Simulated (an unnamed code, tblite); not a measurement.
**The cluster Zn₇H₂₀Se₇: which spin state is lowest**

Is the singlet the ground state of the cluster Zn₇H₂₀Se₇? Other spin states are computed and compared level by level.

Method: as each input shows; program: unnamed code, Gaussian basis.

Plan: triplet, at the geometry of the singlet (GFN1-xTB, GFN2-xTB, PBE0-D4/def2-TZVP, PBE-D4/def2-TZVP); the singlet's energies come from earlier runs.

1 further run of the same task is left out (set aside as unsound or not needed).

## Step 1: The structure

The singlet was relaxed beforehand with r2SCAN-D4/def2-SVP.

34 atoms, charge 0, spin multiplicity 1.

Bond lengths: Zn1–Se9 2.587 Å, Zn1–Se10 2.509 Å, Zn1–H15 1.649 Å, Zn1–H16 1.670 Å, Zn2–Se8 2.604 Å, Zn2–Se11 2.609 Å, Zn2–Se12 2.569 Å, Zn2–H17 1.557 Å, Zn3–Se13 2.654 Å, Zn3–H15 1.737 Å, Zn3–H18 1.556 Å, Zn3–H23 1.808 Å, Zn4–Se9 2.628 Å, Zn4–Se14 2.578 Å, Zn4–H16 1.752 Å, Zn4–H19 1.556 Å, Zn5–Se10 2.695 Å, Zn5–Se14 2.520 Å and more. Angles: Se9–Zn1–Se10 128.0°, Se9–Zn1–H15 103.5°, Se9–Zn1–H16 95.1°, Se10–Zn1–H15 105.0°, Se10–Zn1–H16 100.8°, H15–Zn1–H16 127.3°, Se8–Zn2–Se11 104.5°, Se8–Zn2–Se12 99.3°, Se8–Zn2–H17 115.9°, Se11–Zn2–Se12 97.5°, Se11–Zn2–H17 115.5°, Se12–Zn2–H17 121.1°, Se13–Zn3–H15 106.1°, Se13–Zn3–H18 114.2°, Se13–Zn3–H23 93.3°, H15–Zn3–H18 118.6°, H15–Zn3–H23 104.0°, H18–Zn3–H23 117.2° and more.

## Step 2: Triplet at the fixed geometry, GFN1-xTB

Tight binding, by tblite at 300 K electronic temperature and without a spin-polarisation term:

```python
tblite.interface.Calculator('GFN1-xTB', numbers, positions, charge=0, uhf=2).singlepoint()
```

Energy -1084.6495 eV.

## Step 3: Triplet at the fixed geometry, GFN2-xTB

Tight binding, by tblite at 300 K electronic temperature and without a spin-polarisation term:

```python
tblite.interface.Calculator('GFN2-xTB', numbers, positions, charge=0, uhf=2).singlepoint()
```

Energy -987.9695 eV.

## Step 4: Triplet at the fixed geometry, PBE0-D4/def2-TZVP

Contents of in.yaml:

```yaml
crystal:
  periodic: [false, false, false]
  atoms:
    - {symbol: Zn, position_ang: [0.465273, -2.542803, 0.455168]}
    - {symbol: Zn, position_ang: [-2.304570, 2.388771, -1.771470]}
    - {symbol: Zn, position_ang: [2.835660, -2.192118, -1.320272]}
    - {symbol: Zn, position_ang: [-2.117316, -2.308334, 1.086969]}
    - {symbol: Zn, position_ang: [0.471966, 0.479350, 3.429121]}
    - {symbol: Zn, position_ang: [2.675523, 1.675629, 1.185343]}
    - {symbol: Zn, position_ang: [3.500118, -0.797535, 0.848834]}
    - {symbol: Se, position_ang: [-3.898790, 0.606609, -0.741524]}
    - {symbol: Se, position_ang: [-1.140043, -1.258125, -1.114734]}
    - {symbol: Se, position_ang: [1.772283, -1.645051, 2.399841]}
    - {symbol: Se, position_ang: [-0.857861, 1.057665, -3.486246]}
    - {symbol: Se, position_ang: [-0.558446, 2.518577, 0.108260]}
    - {symbol: Se, position_ang: [2.049102, 0.331331, -1.076588]}
    - {symbol: Se, position_ang: [-1.659038, -0.019751, 2.181004]}
    - {symbol: H, position_ang: [1.599196, -3.156662, -0.573298]}
    - {symbol: H, position_ang: [-0.741591, -3.380631, 1.249028]}
    - {symbol: H, position_ang: [-2.986607, 3.673201, -2.326241]}
    - {symbol: H, position_ang: [3.317618, -2.576082, -2.749036]}
    - {symbol: H, position_ang: [-3.569658, -2.856980, 1.189474]}
    - {symbol: H, position_ang: [0.487772, 0.796957, 4.947349]}
    - {symbol: H, position_ang: [1.427046, 1.107110, 2.172433]}
    - {symbol: H, position_ang: [2.945862, 3.175989, 0.853108]}
    - {symbol: H, position_ang: [4.098361, -2.031250, -0.036614]}
    - {symbol: H, position_ang: [4.083914, 0.596771, 1.481723]}
    - {symbol: H, position_ang: [-4.305643, 0.092369, -2.063333]}
    - {symbol: H, position_ang: [-5.024943, 1.577239, -0.776733]}
    - {symbol: H, position_ang: [-1.166413, -2.448053, -1.980951]}
    - {symbol: H, position_ang: [2.167983, -3.006785, 2.806358]}
    - {symbol: H, position_ang: [-1.997870, 0.262727, -3.972903]}
    - {symbol: H, position_ang: [-1.101274, 2.066068, -4.553281]}
    - {symbol: H, position_ang: [0.158860, 3.633133, -0.550098]}
    - {symbol: H, position_ang: [-1.394708, 3.464518, 0.875726]}
    - {symbol: H, position_ang: [3.319729, 0.853324, -1.618129]}
    - {symbol: H, position_ang: [-2.548798, -0.148578, 3.343313]}
basis:
  gaussian: {orbitals: def2-TZVP, fitting: {mean_field: def2-universal-jkfit}}
magnetization: {spin_polarized: true, initial_magnetization: 2}
hamiltonian: {xc: pbe0, dispersion: d4}
scf: {omitted_lower_state_checks: [starts]}
output: {orbitals: {seedname: orbitals}}
```

Run with:

```
$ dft run in.yaml --threads 4 --pin off --events-out ev --progress --plain --max-ram 66560MiB --backend cuda --devices 0, --max-vram 37GiB
```

Output:

```text
Functional definition: PBE0
  name "PBE0"
  cite "Adamo & Barone, J. Chem. Phys. 110, 6158 (1999) doi:10.1063/1.478522"
  cite "Perdew, Burke & Ernzerhof, Phys. Rev. Lett. 77, 3865 (1996) doi:10.1103/PhysRevLett.77.3865"
  parent pbe
  parameter a = 0.25
  parameter kappa = 0.804
  parameter beta = 0.06672455060314922
  exchange = (1 - a)*pbe_x(kappa = kappa, mu = beta*pi^2/3) + a*exact_x
  correlation = pbe_c(beta = beta)
these checks for a lower state are left out or cut short: starts
4070 factors; integrals over basis functions are off by at most 5.7e-1 eV
mean field evaluation 1: about -796600.3593 eV, gradient 6.9e1 eV
mean field evaluation 2: about -796581.5890 eV, gradient 1.4e2 eV
mean field evaluation 4: about -796607.7980 eV, gradient 1.6e1 eV
mean field evaluation 8: about -796609.5633 eV, gradient 6.8e-1 eV
mean field evaluation 16: about -796609.6413 eV, gradient 7.5e-1 eV
mean field evaluation 32: about -796609.6684 eV, gradient 3.1e-5 eV
mean field -796609.66844465 eV, -29274.8653539141 hartree, gradient 6.5e-6 eV, S^2 2.008470; 0 other end points of the search recorded, 0 dependent functions left out
reference -796609.66852731 eV, -29274.8653569518 hartree; 235, 233 occupied and 557, 559 virtual orbitals, 4070 factors
Total energy: -796611.69029909 eV, -29274.9396556943 hartree
Checks for a lower state left out: starts
```

Wall time 96 s (1 × H100 (card shared with other runs) with 4 threads of AMD EPYC 7R13, shared host); peak host memory 1.6 GiB.

HOMO -2.36 eV, LUMO -5.87 eV (over both spins; with the spin held, an empty level of the minority spin lies below the top filled one); ⟨S²⟩ 2.008 (pure: 2.00).

## Step 5: Triplet at the fixed geometry, PBE-D4/def2-TZVP

start.molden holds the orbitals of an earlier run on this state, given as this run's starting guess.

Edit in.yaml of step 4 so:

```diff
@@ -38,5 +38,5 @@
 basis:
-  gaussian: {orbitals: def2-TZVP, fitting: {mean_field: def2-universal-jkfit}}
+  gaussian: {orbitals: def2-TZVP, fitting: {mean_field: def2-universal-jkfit}, initial_orbitals: start.molden}
 magnetization: {spin_polarized: true, initial_magnetization: 2}
-hamiltonian: {xc: pbe0, dispersion: d4}
+hamiltonian: {xc: pbe, dispersion: d4}
 scf: {omitted_lower_state_checks: [starts]}
```

Launched as before.

Output:

```text
Functional definition: PBE
  name "PBE"
  cite "Perdew, Burke & Ernzerhof, Phys. Rev. Lett. 77, 3865 (1996) doi:10.1103/PhysRevLett.77.3865"
  parent pbe
  parameter kappa = 0.804
  parameter beta = 0.06672455060314922
  exchange = pbe_x(kappa = kappa, mu = beta*pi^2/3)
  correlation = pbe_c(beta = beta)
these checks for a lower state are left out or cut short: starts
4070 factors; integrals over basis functions are off by at most 5.7e-1 eV
mean field evaluation 1: about -796590.5094 eV, gradient 2.1e1 eV
mean field evaluation 2: about -796591.4415 eV, gradient 1.2e0 eV
mean field evaluation 4: about -796591.5988 eV, gradient 3.5e-1 eV
mean field evaluation 8: about -796591.6137 eV, gradient 6.6e-2 eV
mean field evaluation 16: about -796591.6141 eV, gradient 4.1e-4 eV
mean field -796591.61411436 eV, -29274.2018695137 hartree, gradient 2.7e-6 eV, S^2 2.002288; 0 other end points of the search recorded, 0 dependent functions left out
reference -796591.61422266 eV, -29274.2018734934 hartree; 235, 233 occupied and 557, 559 virtual orbitals, 4070 factors
Total energy: -796593.85449261 eV, -29274.2842018957 hartree
Checks for a lower state left out: starts
```

Run time: 34 s. Hardware: 1 × H100 (card shared with other runs) with 4 threads of AMD EPYC 7R13, shared host; peak host memory 1.5 GiB.

HOMO -2.07 eV, LUMO -6.01 eV (over both spins; with the spin held, an empty level of the minority spin lies below the top filled one); ⟨S²⟩ 2.002 (pure: 2.00).

## Step 6: Triplet less singlet, vertical

The singlet's energies are those of its earlier runs, whose logs aren't repeated here.

```
            level  triplet less singlet, vertical (kJ/mol)     time
         GFN1-xTB                                   +385.5        -
         GFN2-xTB                                   +369.5        -
 PBE-D4/def2-TZVP                                   +366.2     44 s
PBE0-D4/def2-TZVP                                   +450.4  1.9 min
```

Times add the two runs. Tight binding without a spin term can't rank spin states.

## Step 7: Outcome

| quantity | value |
| --- | --- |
| triplet less singlet, vertical, functionals in def2-TZVP | +366.2 (PBE-D4) to +450.4 kJ/mol (PBE0-D4) |

In words: All functionals put the triplet above the singlet, over a spread of 84.2 kJ/mol. The checks for a lower triplet were left out, so another state of that spin may lie lower. These are electronic energies, without zero-point motion, entropy or surroundings.
